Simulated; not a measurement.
# FH6NSi3: single points with varied inputs, part 2 of 2

Gaussian basis; the settings change from run to run. The steps go on from the part before.

## Step 7: RPA/ANO-RCC-VTZP

Set apart from the defaults: atoms shaken by 0.03 Å.

Input file in.yaml:

```yaml
crystal:
  periodic: [false, false, false]
  atoms:
    - {symbol: F, position_ang: [0.591384, -2.771643, -0.114029]}
    - {symbol: Si, position_ang: [-0.668202, -1.974143, -0.693951]}
    - {symbol: N, position_ang: [-0.192577, -0.338313, -0.203618]}
    - {symbol: Si, position_ang: [-1.243804, 0.939029, -0.466381]}
    - {symbol: Si, position_ang: [1.290512, -0.042870, 0.734792]}
    - {symbol: H, position_ang: [-0.542079, 2.006161, -1.429363]}
    - {symbol: H, position_ang: [-2.411832, 0.451119, -1.305706]}
    - {symbol: H, position_ang: [-1.661350, 1.631332, 0.723468]}
    - {symbol: H, position_ang: [1.295245, -0.841740, 1.972374]}
    - {symbol: H, position_ang: [1.355075, 1.427164, 0.911832]}
    - {symbol: H, position_ang: [2.460738, -0.440513, -0.117934]}
basis:
  gaussian: {orbitals: ANO-RCC-VTZP}
hamiltonian: {xc: {name: HF}}
correlation: {method: rpa}
```

Launch:

```bash
> dft run in.yaml --threads 4 --pin off --events-out ev --progress --plain --max-ram 10444MiB
```

Standard output:

```text
Functional definition: HF
  name "HF"
  cite "Fock, Z. Phys. 61, 126 (1930) doi:10.1007/BF01340294"
  parent pbe
  exchange = exact_x
  correlation = 0
1443 factors; integrals over basis functions are off by at most 7.0e-4 eV
mean field evaluation 1: about -27922.6368 eV, gradient 4.6e1 eV
mean field evaluation 2: about -27922.7908 eV, gradient 4.6e1 eV
mean field evaluation 4: about -27927.6089 eV, gradient 4.2e0 eV
mean field evaluation 8: about -27927.7028 eV, gradient 4.0e-1 eV
mean field -27927.70357567 eV, -1026.3241763284 hartree, gradient 2.5e-6 eV, S^2 0.000000; 0 other end points of the search recorded, 0 dependent functions left out
17 core orbitals not correlated: weight in the atoms' cores, before any rotation towards them, 1.000 or more for the frozen orbitals, at most 0.000 for the correlated occupied ones
reference -27927.70357567 eV, -1026.3241763284 hartree; 15, 15 occupied and 214, 214 virtual orbitals, 1443 factors
Total energy: -27954.97287767 eV, -1027.3263046931 hartree
Relativity: scalar
```

Wall time 9 s (4 threads of Arm Neoverse V2, shared host); peak memory 0.76 GiB.

## Step 8: r2SCAN/cc-pVDZ

Input file in.yaml:

```yaml
crystal:
  periodic: [false, false, false]
  atoms:
    - {symbol: F, position_ang: [0.595854, -2.793391, -0.130633]}
    - {symbol: Si, position_ang: [-0.678800, -1.960233, -0.699766]}
    - {symbol: N, position_ang: [-0.217418, -0.380664, -0.184651]}
    - {symbol: Si, position_ang: [-1.267133, 0.972574, -0.539084]}
    - {symbol: Si, position_ang: [1.277905, -0.073974, 0.691538]}
    - {symbol: H, position_ang: [-0.561026, 1.973201, -1.378516]}
    - {symbol: H, position_ang: [-2.445053, 0.441331, -1.272508]}
    - {symbol: H, position_ang: [-1.711321, 1.628201, 0.716868]}
    - {symbol: H, position_ang: [1.290618, -0.792632, 1.987424]}
    - {symbol: H, position_ang: [1.325128, 1.390931, 0.947910]}
    - {symbol: H, position_ang: [2.456748, -0.462343, -0.117881]}
basis:
  gaussian: {orbitals: cc-pVDZ}
hamiltonian: {xc: {name: r2SCAN}}
output: {forces: true}
```

The command is unchanged.

Standard output, cut to the lines that bear on the results:

```text
Functional definition: r2SCAN
  name "r2SCAN"
  cite "Furness, Kaplan, Ning, Perdew & Sun, J. Phys. Chem. Lett. 11, 8208 (2020) doi:10.1021/acs.jpclett.0c02405"
  cite "Furness, Kaplan, Ning, Perdew & Sun, J. Phys. Chem. Lett. 11, 9248 (2020) doi:10.1021/acs.jpclett.0c03077"
  parent r2scan
[...]
1396 factors; their error is unknown
[...]
mean field -27935.16348749 eV, -1026.5983230312 hartree, gradient 1.1e-5 eV, S^2 0.000000; 0 other end points of the search recorded, 0 dependent functions left out
[...]
reference -27935.16349929 eV, -1026.5983234651 hartree; 32, 32 occupied and 80, 80 virtual orbitals, 1396 factors
Total energy: -27935.16349929 eV, -1026.5983234651 hartree
Atom 0 at     0.595854    -2.793391    -0.130633 Å, force     1.341125    -0.790668     0.613089 eV/Å
Atom 1 at    -0.678800    -1.960233    -0.699766 Å, force    -1.595930    -0.077476    -0.896344 eV/Å
Atom 2 at    -0.217418    -0.380664    -0.184651 Å, force     0.025835     0.010338     0.013840 eV/Å
Atom 3 at    -1.267133     0.972574    -0.539084 Å, force    -0.470431     0.565235    -0.163528 eV/Å
Atom 4 at     1.277905    -0.073974     0.691538 Å, force     0.632347     0.082929     0.363237 eV/Å
Atom 5 at    -0.561026     1.973201    -1.378516 Å, force     0.103906     0.150459    -0.124357 eV/Å
Atom 6 at    -2.445053     0.441331    -1.272508 Å, force    -0.159368    -0.062775    -0.099141 eV/Å
Atom 7 at    -1.711321     1.628201     0.716868 Å, force    -0.066104     0.100603     0.185876 eV/Å
Atom 8 at     1.290618    -0.792632     1.987424 Å, force     0.004020    -0.109842     0.187714 eV/Å
Atom 9 at     1.325128     1.390931     0.947910 Å, force     0.012181     0.192081     0.037029 eV/Å
Atom 10 at     2.456748    -0.462343    -0.117881 Å, force     0.172418    -0.060884    -0.117416 eV/Å
Dipole moment:    -0.037797     0.266721     0.022560 e Å
```

Run time: 2.6 s. Hardware: 4 threads of Arm Neoverse V2, shared host.

Largest force 1.832 eV/Å, dipole 1.30 D.

## Step 9: BLYP/def2-mTZVP

Set apart from the defaults: atoms shaken by 0.15 Å, D3(BJ) with three-body dispersion, relativity set to none.

Input file in.yaml:

```yaml
crystal:
  periodic: [false, false, false]
  atoms:
    - {symbol: F, position_ang: [0.296966, -2.867561, 0.053800]}
    - {symbol: Si, position_ang: [-0.585632, -1.979061, -0.694315]}
    - {symbol: N, position_ang: [-0.006898, -0.422601, 0.018858]}
    - {symbol: Si, position_ang: [-1.355639, 1.284732, -0.420623]}
    - {symbol: Si, position_ang: [1.262485, -0.065732, 0.533655]}
    - {symbol: H, position_ang: [-0.757241, 2.099433, -1.879524]}
    - {symbol: H, position_ang: [-2.363287, 0.362018, -1.259217]}
    - {symbol: H, position_ang: [-1.670439, 1.639917, 0.816933]}
    - {symbol: H, position_ang: [1.317981, -0.857298, 1.658824]}
    - {symbol: H, position_ang: [1.543063, 1.335870, 0.981452]}
    - {symbol: H, position_ang: [2.344066, -0.433519, -0.170504]}
basis:
  gaussian: {orbitals: def2-mTZVP}
hamiltonian: {xc: {name: BLYP}, dispersion: d3bjatm, pseudopotentials: {relativity: none}}
output: {forces: true}
```

Same command.

Standard output, cut to the lines that bear on the results:

```text
Functional definition: BLYP
  name "BLYP"
  cite "Becke, Phys. Rev. A 38, 3098 (1988) doi:10.1103/PhysRevA.38.3098"
  cite "Lee, Yang & Parr, Phys. Rev. B 37, 785 (1988) doi:10.1103/PhysRevB.37.785"
[...]
1187 factors; their error is unknown
[...]
mean field -27934.24710076 eV, -1026.5646464400 hartree, gradient 6.9e-5 eV, S^2 0.000000; 0 other end points of the search recorded, 0 dependent functions left out
[...]
reference -27934.24749317 eV, -1026.5646608610 hartree; 32, 32 occupied and 90, 90 virtual orbitals, 1187 factors
Total energy: -27934.98938873 eV, -1026.5919250200 hartree
Atom 0 at     0.296966    -2.867561     0.053800 Å, force     5.328459    -5.731340     4.270462 eV/Å
Atom 1 at    -0.585632    -1.979061    -0.694315 Å, force    -5.265505     6.053614    -3.927046 eV/Å
Atom 2 at    -0.006898    -0.422601     0.018858 Å, force   -19.529372    -2.126070    -9.033099 eV/Å
Atom 3 at    -1.355639     1.284732    -0.420623 Å, force     2.234152    -4.531605    -6.839909 eV/Å
Atom 4 at     1.262485    -0.065732     0.533655 Å, force    14.401206     5.873678     8.001260 eV/Å
Atom 5 at    -0.757241     2.099433    -1.879524 Å, force    -0.473824    -0.431908     2.440029 eV/Å
Atom 6 at    -2.363287     0.362018    -1.259217 Å, force     0.346321     0.992581     1.185381 eV/Å
Atom 7 at    -1.670439     1.639917     0.816933 Å, force    -0.909018     1.657639     3.456744 eV/Å
Atom 8 at     1.317981    -0.857298     1.658824 Å, force     0.935484    -1.321684     2.803657 eV/Å
Atom 9 at     1.543063     1.335870     0.981452 Å, force    -0.212406     0.334828    -0.111065 eV/Å
Atom 10 at     2.344066    -0.433519    -0.170504 Å, force     3.144504    -0.769734    -2.246413 eV/Å
Dipole moment:    -0.577081     0.536388    -0.173521 e Å
```

Run time: 1.4 s. Hardware: 4 threads of Arm Neoverse V2, shared host.

Largest force 21.622 eV/Å, dipole 3.87 D.

## Step 10: wB97X-V/aug-pcseg-2

Set apart from the defaults: multiplicity 3, relativity set to scalar.

Input file in.yaml:

```yaml
crystal:
  periodic: [false, false, false]
  atoms:
    - {symbol: F, position_ang: [0.595854, -2.793391, -0.130633]}
    - {symbol: Si, position_ang: [-0.678800, -1.960233, -0.699766]}
    - {symbol: N, position_ang: [-0.217418, -0.380664, -0.184651]}
    - {symbol: Si, position_ang: [-1.267133, 0.972574, -0.539084]}
    - {symbol: Si, position_ang: [1.277905, -0.073974, 0.691538]}
    - {symbol: H, position_ang: [-0.561026, 1.973201, -1.378516]}
    - {symbol: H, position_ang: [-2.445053, 0.441331, -1.272508]}
    - {symbol: H, position_ang: [-1.711321, 1.628201, 0.716868]}
    - {symbol: H, position_ang: [1.290618, -0.792632, 1.987424]}
    - {symbol: H, position_ang: [1.325128, 1.390931, 0.947910]}
    - {symbol: H, position_ang: [2.456748, -0.462343, -0.117881]}
basis:
  gaussian: {orbitals: aug-pcseg-2}
magnetization: {spin_polarized: true, initial_magnetization: 2}
hamiltonian: {xc: {name: wB97X-V}, pseudopotentials: {relativity: scalar}}
output: {forces: true}
```

Same command.

Standard output, cut to the lines that bear on the results:

```text
Functional definition: wB97X-V
  name "wB97X-V"
  cite "Mardirossian & Head-Gordon, Phys. Chem. Chem. Phys. 16, 9904 (2014) doi:10.1039/C3CP54374A"
  cite "Becke, J. Chem. Phys. 107, 8554 (1997) doi:10.1063/1.475007"
  cite "Vydrov & Van Voorhis, J. Chem. Phys. 133, 244103 (2010) doi:10.1063/1.3521275"
[...]
      + integral(e_c_pw_opposite_spin*poly(b97_u_opposite, cos0, cos1)) + vv10(b, c)
1768 factors; their error is unknown
722 factors; integrals over basis functions are off by at most 3.8e-5 eV
[...]
mean field -27982.96077946 eV, -1028.3548411132 hartree, gradient 7.1e-5 eV, S^2 2.002439; 0 other end points of the search recorded, 0 dependent functions left out
[...]
reference -27982.96077801 eV, -1028.3548410599 hartree; 33, 31 occupied and 347, 349 virtual orbitals, 1768 factors
Total energy: -27982.96077801 eV, -1028.3548410599 hartree
Relativity: scalar
[...]
Atom 1 at    -0.678800    -1.960233    -0.699766 Å, force     0.935985     0.059961     0.528581 eV/Å
Atom 2 at    -0.217418    -0.380664    -0.184651 Å, force    -0.420146     0.902924    -0.087028 eV/Å
Atom 3 at    -1.267133     0.972574    -0.539084 Å, force     0.099617     0.009419     0.059705 eV/Å
Atom 4 at     1.277905    -0.073974     0.691538 Å, force    -0.097540    -0.264117    -0.096874 eV/Å
Atom 5 at    -0.561026     1.973201    -1.378516 Å, force    -0.066806    -0.035759     0.027113 eV/Å
Atom 6 at    -2.445053     0.441331    -1.272508 Å, force     0.027062    -0.005713     0.011978 eV/Å
Atom 7 at    -1.711321     1.628201     0.716868 Å, force    -0.008657    -0.016623    -0.077889 eV/Å
Atom 8 at     1.290618    -0.792632     1.987424 Å, force     0.017279     0.026011    -0.056524 eV/Å
Atom 9 at     1.325128     1.390931     0.947910 Å, force    -0.110670    -0.062390    -0.070179 eV/Å
Atom 10 at     2.456748    -0.462343    -0.117881 Å, force    -0.041413     0.011055     0.048238 eV/Å
Dipole moment:    -0.158581     0.206437    -0.054298 e Å
```

It took 46 s on 4 threads of Arm Neoverse V2, shared host; peak memory 2.9 GiB.

Largest force 1.077 eV/Å, dipole 1.28 D, ⟨S²⟩ 2.002.

## Step 11: The runs in one table

```tsv
level	charge	multiplicity	geometry	functions	energy (eV)	time
r2SCAN0/pcseg-2	0	1	relaxed	246	-27937.895	30 s
revPBE/def2-TZVPP	0	1	scaled	272	-27934.494	15 s
BHLYP/x2c-TZVPPall	0	1	relaxed	272	-27993.842	6 s
PBE-QIDH/pcseg-2	0	1	scaled	246	-27920.235	15 s
revPBE/def2-SVPD	0	1	shaken	163	-27920.648	1.7 s
RPA/ANO-RCC-VTZP	0	1	shaken	246	-27954.973	9 s
r2SCAN/cc-pVDZ	0	1	relaxed	112	-27935.163	2.6 s
BLYP/def2-mTZVP	0	1	shaken	122	-27934.989	1.4 s
wB97X-V/aug-pcseg-2	0	3	relaxed	380	-27982.961	46 s
```

## Step 12: Results

The summary covers parts 1 to 2.

```
                                         quantity                      value
                                             runs                          9
                                         quickest     BLYP/def2-mTZVP, 1.4 s
                                          slowest  wB97X-V/aug-pcseg-2, 46 s
spread of total energies, same state and geometry                    58.7 eV
                  dipole, same state and geometry             1.30 to 1.37 D
```

What this shows: Run time spans a factor of 34, from BLYP/def2-mTZVP to wB97X-V/aug-pcseg-2. The jobs differ in tasks and options as well as level. Total energies at one charge and spin differ by 59 eV between levels, so only differences within one level mean anything. Some of these runs are scalar-relativistic and others not, which shifts the totals of all-electron atoms past neon by eV; core potentials, where a basis has them, take the core out of the total altogether. At the PBE0-D4/def2-TZVP geometry and in the same state, runs without warnings or point charges leave forces up to 1.83 eV/Å (r2SCAN/cc-pVDZ), against 21.6 eV/Å where the atoms were moved. At that geometry and state the dipole changes by 5 % between the lowest and highest value.
